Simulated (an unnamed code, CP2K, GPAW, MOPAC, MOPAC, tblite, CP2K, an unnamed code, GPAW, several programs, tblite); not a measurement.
# SrZn2As2 from cheap methods to r2SCAN

Aim: run SrZn2As2 through methods of unlike cost and see what each gets.

Program: MOPAC, tblite, CP2K, the unnamed code, GPAW (versions at each run). Level of theory: no spin polarisation, static lattice; gaps from single points on the cell relaxed beforehand with r²SCAN. These are calculated values, not measurements.

4 further runs of the same task are left out: 4 set aside as unsound or not needed.

**1. The starting structure**

It takes space group P-3m1 (No. 164, trigonal). Conventional cell: a = 4.216 Å, b = 4.216 Å, c = 7.267 Å, α = 90.00°, β = 90.00°, γ = 120.00°. Sr (site symmetry -3m) has 6 As at 3.14 Å in its first shell of neighbours. Zn (site symmetry 3m) is surrounded by 4 As at 2.54 to 2.59 Å. As (site symmetry 3m) is surrounded by 4 Zn at 2.54 to 2.59 Å and 3 Sr at 3.14 Å.

As a file:

```
Sr Zn As
1.0
     4.21565    0.00000    0.00000
    -2.10782    3.65086    0.00000
     0.00000    0.00000    7.26710
Sr Zn As
1 2 2
Cartesian
  0.0000 0.0000 0.0000
  2.1078 1.2170 2.7003
  0.0000 2.4339 4.5668
  2.1078 1.2170 5.2897
  0.0000 2.4339 1.9774
```

The structure type (database structure) is imposed and need not be the compound's stable one.

**2. GFN1-xTB (tight binding, tblite 0.8.0)**

run.py reads:

```python
import json
from ase import Atoms
from ase.build import make_supercell
from ase.units import Bohr, GPa, Hartree
from tblite.interface import Calculator

atoms = Atoms(['Sr', 'Zn', 'Zn', 'As', 'As'],
              cell=[[4.21564799, 0.0, 0.0], [-2.107824, 3.65085826, 0.0], [0.0, 0.0, 7.26710221]],
              scaled_positions=[[0.0, 0.0, 0.0], [0.666666667, 0.333333333, 0.371580555], [0.333333333, 0.666666667, 0.628419445], [0.666666667, 0.333333333, 0.727895967], [0.333333333, 0.666666667, 0.272104033]],
              pbc=True)
cluster = make_supercell(atoms, [[3, 0, 0], [0, 3, 0], [0, 0, 2]])
calc = Calculator('GFN1-xTB', cluster.numbers, cluster.positions / Bohr, lattice=cluster.cell[:] / Bohr, periodic=cluster.pbc)
calc.set('temperature', 0.02 / Hartree)
calc.set('max-iter', 150)
res = calc.singlepoint()
levels = res.get('orbital-energies') * Hartree
nv = round(res.get('orbital-occupations').sum() / 2)
cells = len(cluster) // len(atoms)
out = {'energy_per_cell': res.get('energy') * Hartree / cells, 'homo': levels[nv - 1], 'lumo': levels[nv],
       'stress': (-res.get('virial') * Hartree / cluster.get_volume() / GPa).tolist(), 'charges': res.get('charges')[:len(atoms)].tolist(), 'electrons': 2 * nv / cells}
json.dump(out, open('results.json', 'w'))
for key, value in out.items():
    print(key, value)
```

Launch:

```console
$ python run.py
```

Log:

```text
------------------------------------------------------------
  cycle        total energy    energy error   density error
------------------------------------------------------------
      1     -100.8832591937  -1.0028847E+02   8.1659233E-01
      2      32025.69402288   3.2126577E+04   4.1495678E+00
      3      25489.88415781  -6.5358099E+03   3.3295731E+00
      4     -9.950444568861  -2.5499835E+04   5.0684162E-01
      5      4568.699630048   4.5786501E+03   1.3731843E+00
      6      990.1466830401  -3.5785529E+03   6.7845392E-01
      7     -50.30258565724  -1.0404493E+03   2.3848500E-01
      8     -44.23459243027   6.0679932E+00   2.4175116E-01
      9     -53.52782184475  -9.2932294E+00   2.3727084E-01
     10     -76.01516198725  -2.2487340E+01   1.9442443E-01
     11     -120.6972141458  -4.4682052E+01   8.1291555E-02
     12     -117.8370415083   2.8601726E+00   8.4054609E-02
     13     -102.9535507362   1.4883491E+01   1.1291387E-01
     14     -105.3725619281  -2.4190112E+00   1.0051462E-01
     15     -118.5649568589  -1.3192395E+01   6.1023672E-02
     16     -123.8266831584  -5.2617263E+00   3.4941860E-02
     17     -125.3762959312  -1.5496128E+00   2.4785563E-02
     18     -126.1950656379  -8.1876971E-01   1.6990105E-02
     19     -126.7785587665  -5.8349313E-01   7.0405713E-03
     20     -126.8089790936  -3.0420327E-02   6.2362674E-03
     21     -126.8321452456  -2.3166152E-02   5.4593544E-03
     22     -126.8822136823  -5.0068437E-02   2.9547784E-03
     23     -126.8971469010  -1.4933219E-02   1.5604536E-03
     24     -126.9014774523  -4.3305513E-03   8.6104807E-04
     25     -126.9026030069  -1.1255546E-03   5.5810344E-04
     26     -126.9028978609  -2.9485399E-04   3.8822346E-04
     27     -126.9029721916  -7.4330672E-05   3.3948455E-04
     28     -126.9030752933  -1.0310178E-04   2.6284599E-04
     29     -126.9031610525  -8.5759196E-05   1.7815224E-04
     30     -126.9032083429  -4.7290353E-05   1.0662691E-04
     31     -126.9032241981  -1.5855162E-05   6.7587530E-05
     32     -126.9032309281  -6.7299930E-06   3.9346619E-05
     33     -126.9032339232  -2.9951677E-06   1.7403746E-05
     34     -126.9032347000  -7.7682242E-07   2.2990713E-06
------------------------------------------------------------

energy_per_cell -191.84516150909923
homo 16.5881789144425
lumo 16.588179673088042
stress [[5.447234947745954, -0.00175514532943439, 0.0007847944330747471], [-0.001755145329434164, 5.445183578034902, 0.0012865160099258858], [0.0007847944330745808, 0.0012865160099260011, -0.016671565269181378]]
charges [0.6037257940406651, -0.14003775853127953, -0.13761268098512536, -0.1643826809446063, -0.16553271755816787]
electrons 16.0
```

No gap; pressure 3.6 GPa. The 90 atoms of the cluster fold only a few k-points onto the zone centre, so gap and energy may not be converged in the cluster's size. The state is unphysical (a highest filled level at 17 eV), so these numbers say nothing of the crystal.

**3. GFN2-xTB (tight binding, tblite 0.8.0)**

run.py reads:

```python
import json
from ase import Atoms
from ase.build import make_supercell
from ase.units import Bohr, GPa, Hartree
from tblite.interface import Calculator

atoms = Atoms(['Sr', 'Zn', 'Zn', 'As', 'As'],
              cell=[[4.21564799, 0.0, 0.0], [-2.107824, 3.65085826, 0.0], [0.0, 0.0, 7.26710221]],
              scaled_positions=[[0.0, 0.0, 0.0], [0.666666667, 0.333333333, 0.371580555], [0.333333333, 0.666666667, 0.628419445], [0.666666667, 0.333333333, 0.727895967], [0.333333333, 0.666666667, 0.272104033]],
              pbc=True)
cluster = make_supercell(atoms, [[3, 0, 0], [0, 3, 0], [0, 0, 2]])
calc = Calculator('GFN2-xTB', cluster.numbers, cluster.positions / Bohr, lattice=cluster.cell[:] / Bohr, periodic=cluster.pbc)
calc.set('temperature', 0.02 / Hartree)
calc.set('max-iter', 150)
res = calc.singlepoint()
levels = res.get('orbital-energies') * Hartree
nv = round(res.get('orbital-occupations').sum() / 2)
cells = len(cluster) // len(atoms)
out = {'energy_per_cell': res.get('energy') * Hartree / cells, 'homo': levels[nv - 1], 'lumo': levels[nv],
       'stress': (-res.get('virial') * Hartree / cluster.get_volume() / GPa).tolist(), 'charges': res.get('charges')[:len(atoms)].tolist(), 'electrons': 2 * nv / cells}
json.dump(out, open('results.json', 'w'))
for key, value in out.items():
    print(key, value)
```

Launch:

```console
$ python run.py
```

Log:

```text
------------------------------------------------------------
  cycle        total energy    energy error   density error
------------------------------------------------------------
      1     -91.47231112458  -9.1745218E+01   5.2098355E-01
      2     -97.27654238393  -5.8042313E+00   5.1844322E-01
      3     -114.9048383142  -1.7628296E+01   2.1442041E-01
      4     -103.8509162888   1.1053922E+01   6.1560180E-01
      5     -115.5385388310  -1.1687623E+01   6.1060952E-02
      6     -115.7762769104  -2.3773808E-01   9.5537352E-02
      7     -115.6278201369   1.4845677E-01   7.3306980E-02
      8     -115.1469139375   4.8090620E-01   7.6584206E-02
      9     -115.5691991367  -4.2228520E-01   5.7715383E-02
     10     -115.7908338485  -2.2163471E-01   1.8499757E-02
     11     -115.7205801710   7.0253677E-02   2.2660419E-02
     12     -115.8267118111  -1.0613164E-01   1.4374735E-02
     13     -115.8210292888   5.6825223E-03   1.2159093E-02
     14     -115.8268535152  -5.8242263E-03   7.7701915E-03
     15     -115.8359572858  -9.1037707E-03   5.9289004E-03
     16     -115.8379075974  -1.9503116E-03   5.3691328E-03
     17     -115.8373392900   5.6830741E-04   5.4568234E-03
     18     -115.8371401338   1.9915614E-04   5.4877022E-03
     19     -115.8358823562   1.2577776E-03   5.6308932E-03
     20     -115.8369521301  -1.0697739E-03   5.3832970E-03
     21     -115.8379095439  -9.5741377E-04   5.1539769E-03
     22     -115.8409152779  -3.0057340E-03   4.1108077E-03
     23     -115.8407749041   1.4037380E-04   4.1516487E-03
     24     -115.8441495035  -3.3745995E-03   2.6046578E-03
     25     -115.8454719446  -1.3224411E-03   1.5994116E-03
     26     -115.8457634242  -2.9147951E-04   1.3756350E-03
     27     -115.8457093634   5.4060703E-05   1.4730396E-03
[... 19 lines of this table left out ...]
     47     -115.8463464260  -5.1888875E-08   1.4009107E-04
     48     -115.8463466360  -2.0995502E-07   1.2471755E-04
     49     -115.8463471004  -4.6444114E-07   1.0515013E-04
     50     -115.8463473622  -2.6182124E-07   8.9598850E-05
     51     -115.8463472529   1.0930853E-07   1.0197306E-04
     52     -115.8463472404   1.2516693E-08   1.1445339E-04
     53     -115.8463476937  -4.5332510E-07   7.1345945E-05
     54     -115.8463476999  -6.1426277E-09   6.9957723E-05
     55     -115.8463478012  -1.0130070E-07   5.9317775E-05
     56     -115.8463478632  -6.2010230E-08   3.6868629E-05
     57     -115.8463478936  -3.0381756E-08   2.8861404E-05
     58     -115.8463479071  -1.3515915E-08   2.0159542E-05
     59     -115.8463478996   7.4830524E-09   1.8694741E-05
------------------------------------------------------------

energy_per_cell -175.1299829004885
homo -8.339239997311534
lumo -8.339239771444625
stress [[1.0204133673011235, -5.174158117347322e-05, -6.388884595748997e-06], [-5.174158117347373e-05, 1.02035372374849, -4.538156659869178e-06], [-6.388884595761674e-06, -4.538156659884156e-06, -0.7502355659830289]]
charges [0.6028551610160071, 0.20864411592522314, 0.20864284063255967, -0.5101418874398844, -0.5101478256252989]
electrons 16.0
```

No gap; pressure 0.4 GPa. The 90 atoms of the cluster fold only a few k-points onto the zone centre, so gap and energy may not be converged in the cluster's size.

Further single points at scaled volumes (the reference cell, shape and fractional coordinates held; logs not shown):

```csv
volume (Å³/atom),"energy (meV/atom, from the lowest)"
19.68,42.5
21.03,12.1
22.37,0.3
23.71,0.0
25.05,7.5
```

A third-order Birch-Murnaghan fit gives V₀ = 23.03 Å³ an atom and B₀ = 19 GPa, with shape and fractional coordinates held.

**4. PBE/DZVP (small basis, CP2K 2026.2)**

A small atomic basis brings errors of its own in gap and pressure, and the grid adds noise to the pressure.

run.inp reads:

```
&GLOBAL
 PROJECT run
 RUN_TYPE ENERGY_FORCE
 PRINT_LEVEL LOW
&END GLOBAL
&FORCE_EVAL
 METHOD QS
 STRESS_TENSOR ANALYTICAL
 &DFT
  BASIS_SET_FILE_NAME BASIS_MOLOPT
  POTENTIAL_FILE_NAME GTH_POTENTIALS
  &QS
   EXTRAPOLATION USE_GUESS
  &END QS
  &MGRID
   CUTOFF 500
   REL_CUTOFF 50
  &END MGRID
  &XC
   &XC_FUNCTIONAL PBE
   &END XC_FUNCTIONAL
  &END XC
  &KPOINTS
   SCHEME MONKHORST-PACK 5 5 5
   SYMMETRY F
   FULL_GRID F
  &END KPOINTS
  &SCF
   ADDED_MOS 11
   EPS_SCF 1e-6
   MAX_SCF 80
   &DIAGONALIZATION
   &END DIAGONALIZATION
   &MIXING
    METHOD BROYDEN_MIXING
    ALPHA 0.3
   &END MIXING
   &SMEAR
    METHOD FERMI_DIRAC
    ELECTRONIC_TEMPERATURE [K] 232
   &END SMEAR
   &PRINT
    &ITERATION_INFO
    &END ITERATION_INFO
   &END PRINT
  &END SCF
  &PRINT
   &BAND_STRUCTURE
    FILE_NAME bands.bs
    ADDED_MOS 6
    &KPOINT_SET
     UNITS B_VECTOR
     SPECIAL_POINT 0.00000000 0.00000000 0.00000000
     NPOINTS 0
    &END KPOINT_SET
    &KPOINT_SET
     UNITS B_VECTOR
     SPECIAL_POINT 0.50000000 0.00000000 0.00000000
     NPOINTS 0
    &END KPOINT_SET
    &KPOINT_SET
     UNITS B_VECTOR
     SPECIAL_POINT 0.33333333 0.33333333 0.00000000
     NPOINTS 0
    &END KPOINT_SET
    &KPOINT_SET
     UNITS B_VECTOR
     SPECIAL_POINT 0.00000000 0.00000000 0.50000000
     NPOINTS 0
    &END KPOINT_SET
    &KPOINT_SET
     UNITS B_VECTOR
     SPECIAL_POINT 0.50000000 0.00000000 0.50000000
     NPOINTS 0
    &END KPOINT_SET
    &KPOINT_SET
     UNITS B_VECTOR
     SPECIAL_POINT 0.33333333 0.33333333 0.50000000
     NPOINTS 0
    &END KPOINT_SET
    &KPOINT_SET
     UNITS B_VECTOR
     SPECIAL_POINT 0.00000000 0.00000000 0.10156300
     NPOINTS 0
    &END KPOINT_SET
    &KPOINT_SET
     UNITS B_VECTOR
     SPECIAL_POINT 0.25000000 0.00000000 0.00000000
     NPOINTS 0
    &END KPOINT_SET
    &KPOINT_SET
     UNITS B_VECTOR
     SPECIAL_POINT 0.00000000 0.25000000 0.00000000
     NPOINTS 0
    &END KPOINT_SET
    &KPOINT_SET
     UNITS B_VECTOR
     SPECIAL_POINT 0.00000000 0.00000000 0.25000000
     NPOINTS 0
    &END KPOINT_SET
    &KPOINT_SET
     UNITS B_VECTOR
     SPECIAL_POINT 0.25000000 0.25000000 0.00000000
     NPOINTS 0
    &END KPOINT_SET
    &KPOINT_SET
     UNITS B_VECTOR
     SPECIAL_POINT 0.25000000 0.00000000 0.25000000
     NPOINTS 0
    &END KPOINT_SET
    &KPOINT_SET
     UNITS B_VECTOR
     SPECIAL_POINT 0.00000000 0.25000000 0.25000000
     NPOINTS 0
    &END KPOINT_SET
    &KPOINT_SET
     UNITS B_VECTOR
     SPECIAL_POINT 0.25000000 0.25000000 0.25000000
     NPOINTS 0
    &END KPOINT_SET
   &END BAND_STRUCTURE
  &END PRINT
 &END DFT
 &SUBSYS
  &CELL
   A 4.21564799 0.00000000 0.00000000
   B -2.10782400 3.65085826 0.00000000
   C 0.00000000 -0.00000000 7.26710221
  &END CELL
  &COORD
   SCALED
   Sr 0.00000000 0.00000000 0.00000000
   Zn 0.66666667 0.33333333 0.37158055
   Zn 0.33333333 0.66666667 0.62841945
   As 0.66666667 0.33333333 0.72789597
   As 0.33333333 0.66666667 0.27210403
  &END COORD
  &KIND Sr
   BASIS_SET DZVP-MOLOPT-SR-GTH
   POTENTIAL GTH-PBE
  &END KIND
  &KIND Zn
   BASIS_SET DZVP-MOLOPT-SR-GTH
   POTENTIAL GTH-PBE
  &END KIND
  &KIND As
   BASIS_SET DZVP-MOLOPT-SR-GTH
   POTENTIAL GTH-PBE
  &END KIND
 &END SUBSYS
 &PRINT
  &STRESS_TENSOR
  &END STRESS_TENSOR
  &FORCES
  &END FORCES
 &END PRINT
&END FORCE_EVAL
```

Launch:

```console
$ cp2k.psmp -i run.inp
```

Log, cut to the lines that bear on the results:

```text
[...]
 CP2K| version string:                                       CP2K version 2026.2
[...]
                             - Atoms:                                          5
[...]
                             - Spherical basis functions:                     90
[...]
 Number of electrons:                                                         44
[...]
     1 NoMix/Diag. 0.30E+00     1.80262830      -164.9588549977 -1.65E+02
[...]
    14 Broy./Diag. 0.30E+00     0.00000013      -164.5237247191  2.71E-06
  *** SCF run converged in    14 steps ***
[...]
  Overlap energy of the core charge distribution:               0.00000000380838
  Self energy of the core charge distribution:               -245.19483579108848
  Core Hamiltonian energy:                                     70.01592572534338
  Hartree energy:                                              36.30849234493421
  Exchange-correlation energy:                                -25.65330691524438
  Electronic entropic energy:                                  -0.00000008689506
  Fermi energy:                                                 0.21675312760228
  Total energy:                                              -164.52372471914134
  Total energy (extrapolated to T->0):                       -164.52372467569381
[...]
 ENERGY| Total FORCE_EVAL ( QS ) energy [hartree]           -164.523724265299222
 FORCES| Atomic forces [hartree/bohr]
 FORCES|   Atom     x               y               z               |f|
 FORCES|      1  3.34465620E-14  5.56398010E-09  1.71430405E-08   1.80233658E-08
 FORCES|      2  1.24091486E-06 -7.24319048E-07  1.51171466E-03   1.51171534E-03
 FORCES|      3 -1.24091505E-06  7.19844622E-07 -1.51171976E-03   1.51172044E-03
 FORCES|      4  1.12913363E-06 -6.76339128E-07  4.60333027E-03   4.60333046E-03
 FORCES|      5 -1.12913354E-06  6.75254084E-07 -4.60334242E-03   4.60334261E-03
 FORCES| Sum    -6.53758045E-14  4.51089926E-12 -1.08144465E-10
 FORCES| Total atomic force                                       1.08238522E-10
[...]
```

Wall time 22 s (2 threads of Arm Neoverse V2, shared host); peak memory 0.44 GiB.

Gap 0.36 eV; pressure 2.4 GPa.

Further single points at scaled volumes (the reference cell, shape and fractional coordinates held; logs not shown):

```csv
volume (Å³/atom),"energy (meV/atom, from the lowest)"
19.68,128.7
21.03,43.1
22.37,4.8
23.71,0.0
25.05,20.4
```

A third-order Birch-Murnaghan fit gives V₀ = 23.24 Å³ an atom and B₀ = 57 GPa, with shape and fractional coordinates held.

**5. PBE/SZV (small basis, CP2K 2026.2)**

run.inp reads:

```
&GLOBAL
 PROJECT run
 RUN_TYPE ENERGY_FORCE
 PRINT_LEVEL LOW
&END GLOBAL
&FORCE_EVAL
 METHOD QS
 STRESS_TENSOR ANALYTICAL
 &DFT
  BASIS_SET_FILE_NAME BASIS_MOLOPT
  POTENTIAL_FILE_NAME GTH_POTENTIALS
  &QS
   EXTRAPOLATION USE_GUESS
  &END QS
  &MGRID
   CUTOFF 500
   REL_CUTOFF 50
  &END MGRID
  &XC
   &XC_FUNCTIONAL PBE
   &END XC_FUNCTIONAL
  &END XC
  &KPOINTS
   SCHEME MONKHORST-PACK 5 5 5
   SYMMETRY F
   FULL_GRID F
  &END KPOINTS
  &SCF
   ADDED_MOS 11
   EPS_SCF 1e-6
   MAX_SCF 80
   &DIAGONALIZATION
   &END DIAGONALIZATION
   &MIXING
    METHOD BROYDEN_MIXING
    ALPHA 0.3
   &END MIXING
   &SMEAR
    METHOD FERMI_DIRAC
    ELECTRONIC_TEMPERATURE [K] 232
   &END SMEAR
   &PRINT
    &ITERATION_INFO
    &END ITERATION_INFO
   &END PRINT
  &END SCF
  &PRINT
   &BAND_STRUCTURE
    FILE_NAME bands.bs
    ADDED_MOS 6
    &KPOINT_SET
     UNITS B_VECTOR
     SPECIAL_POINT 0.00000000 0.00000000 0.00000000
     NPOINTS 0
    &END KPOINT_SET
    &KPOINT_SET
     UNITS B_VECTOR
     SPECIAL_POINT 0.50000000 0.00000000 0.00000000
     NPOINTS 0
    &END KPOINT_SET
    &KPOINT_SET
     UNITS B_VECTOR
     SPECIAL_POINT 0.33333333 0.33333333 0.00000000
     NPOINTS 0
    &END KPOINT_SET
    &KPOINT_SET
     UNITS B_VECTOR
     SPECIAL_POINT 0.00000000 0.00000000 0.50000000
     NPOINTS 0
    &END KPOINT_SET
    &KPOINT_SET
     UNITS B_VECTOR
     SPECIAL_POINT 0.50000000 0.00000000 0.50000000
     NPOINTS 0
    &END KPOINT_SET
    &KPOINT_SET
     UNITS B_VECTOR
     SPECIAL_POINT 0.33333333 0.33333333 0.50000000
     NPOINTS 0
    &END KPOINT_SET
    &KPOINT_SET
     UNITS B_VECTOR
     SPECIAL_POINT 0.00000000 0.00000000 0.10156300
     NPOINTS 0
    &END KPOINT_SET
    &KPOINT_SET
     UNITS B_VECTOR
     SPECIAL_POINT 0.25000000 0.00000000 0.00000000
     NPOINTS 0
    &END KPOINT_SET
    &KPOINT_SET
     UNITS B_VECTOR
     SPECIAL_POINT 0.00000000 0.25000000 0.00000000
     NPOINTS 0
    &END KPOINT_SET
    &KPOINT_SET
     UNITS B_VECTOR
     SPECIAL_POINT 0.00000000 0.00000000 0.25000000
     NPOINTS 0
    &END KPOINT_SET
    &KPOINT_SET
     UNITS B_VECTOR
     SPECIAL_POINT 0.25000000 0.25000000 0.00000000
     NPOINTS 0
    &END KPOINT_SET
    &KPOINT_SET
     UNITS B_VECTOR
     SPECIAL_POINT 0.25000000 0.00000000 0.25000000
     NPOINTS 0
    &END KPOINT_SET
    &KPOINT_SET
     UNITS B_VECTOR
     SPECIAL_POINT 0.00000000 0.25000000 0.25000000
     NPOINTS 0
    &END KPOINT_SET
    &KPOINT_SET
     UNITS B_VECTOR
     SPECIAL_POINT 0.25000000 0.25000000 0.25000000
     NPOINTS 0
    &END KPOINT_SET
   &END BAND_STRUCTURE
  &END PRINT
 &END DFT
 &SUBSYS
  &CELL
   A 4.21564799 0.00000000 0.00000000
   B -2.10782400 3.65085826 0.00000000
   C 0.00000000 -0.00000000 7.26710221
  &END CELL
  &COORD
   SCALED
   Sr 0.00000000 0.00000000 0.00000000
   Zn 0.66666667 0.33333333 0.37158055
   Zn 0.33333333 0.66666667 0.62841945
   As 0.66666667 0.33333333 0.72789597
   As 0.33333333 0.66666667 0.27210403
  &END COORD
  &KIND Sr
   BASIS_SET SZV-MOLOPT-SR-GTH
   POTENTIAL GTH-PBE
  &END KIND
  &KIND Zn
   BASIS_SET SZV-MOLOPT-SR-GTH
   POTENTIAL GTH-PBE
  &END KIND
  &KIND As
   BASIS_SET SZV-MOLOPT-SR-GTH
   POTENTIAL GTH-PBE
  &END KIND
 &END SUBSYS
 &PRINT
  &STRESS_TENSOR
  &END STRESS_TENSOR
  &FORCES
  &END FORCES
 &END PRINT
&END FORCE_EVAL
```

Launch:

```console
$ cp2k.psmp -i run.inp
```

Log, cut to the lines that bear on the results:

```text
[...]
 CP2K| version string:                                       CP2K version 2026.2
[...]
                             - Atoms:                                          5
[...]
                             - Spherical basis functions:                     31
[...]
 Number of electrons:                                                         44
[...]
     1 NoMix/Diag. 0.30E+00     1.68255469      -164.7100677276 -1.65E+02
[...]
    13 Broy./Diag. 0.30E+00     0.00000085      -164.3558260738 -3.31E-06
  *** SCF run converged in    13 steps ***
[...]
  Overlap energy of the core charge distribution:               0.00000000380838
  Self energy of the core charge distribution:               -245.19483579108848
  Core Hamiltonian energy:                                     70.88733997981522
  Hartree energy:                                              35.79554951997354
  Exchange-correlation energy:                                -25.84387978590259
  Electronic entropic energy:                                  -0.00000000039929
  Fermi energy:                                                 0.26536578924406
  Total energy:                                              -164.35582607379320
  Total energy (extrapolated to T->0):                       -164.35582607359356
[...]
 ENERGY| Total FORCE_EVAL ( QS ) energy [hartree]           -164.355827379722996
 FORCES| Atomic forces [hartree/bohr]
 FORCES|   Atom     x               y               z               |f|
 FORCES|      1  3.53190147E-13 -9.41459093E-09  7.64696268E-09   1.21289142E-08
 FORCES|      2  1.27653283E-06 -1.18839436E-06  3.27470929E-03   3.27470976E-03
 FORCES|      3 -1.27653335E-06  1.20057948E-06 -3.27471958E-03   3.27472005E-03
 FORCES|      4  1.21599616E-06 -1.24077509E-06  9.12579352E-03   9.12579368E-03
 FORCES|      5 -1.21599600E-06  1.23800756E-06 -9.12579089E-03   9.12579105E-03
 FORCES| Sum    -1.22235672E-14  2.99719516E-12 -5.67966854E-12
 FORCES| Total atomic force                                       6.42199058E-12
[...]
```

Run time: 7.3 s. Hardware: 2 threads of Arm Neoverse V2, shared host; peak memory 0.35 GiB.

Gap 0.56 eV; pressure 6.4 GPa.

Further single points at scaled volumes (the reference cell, shape and fractional coordinates held; logs not shown):

```csv
volume (Å³/atom),"energy (meV/atom, from the lowest)"
19.68,250.1
21.03,112.9
22.37,35.8
23.71,1.9
25.05,0.0
```

A third-order Birch-Murnaghan fit gives V₀ = 24.47 Å³ an atom and B₀ = 57 GPa, with shape and fractional coordinates held.

[end of part 1 of 2]
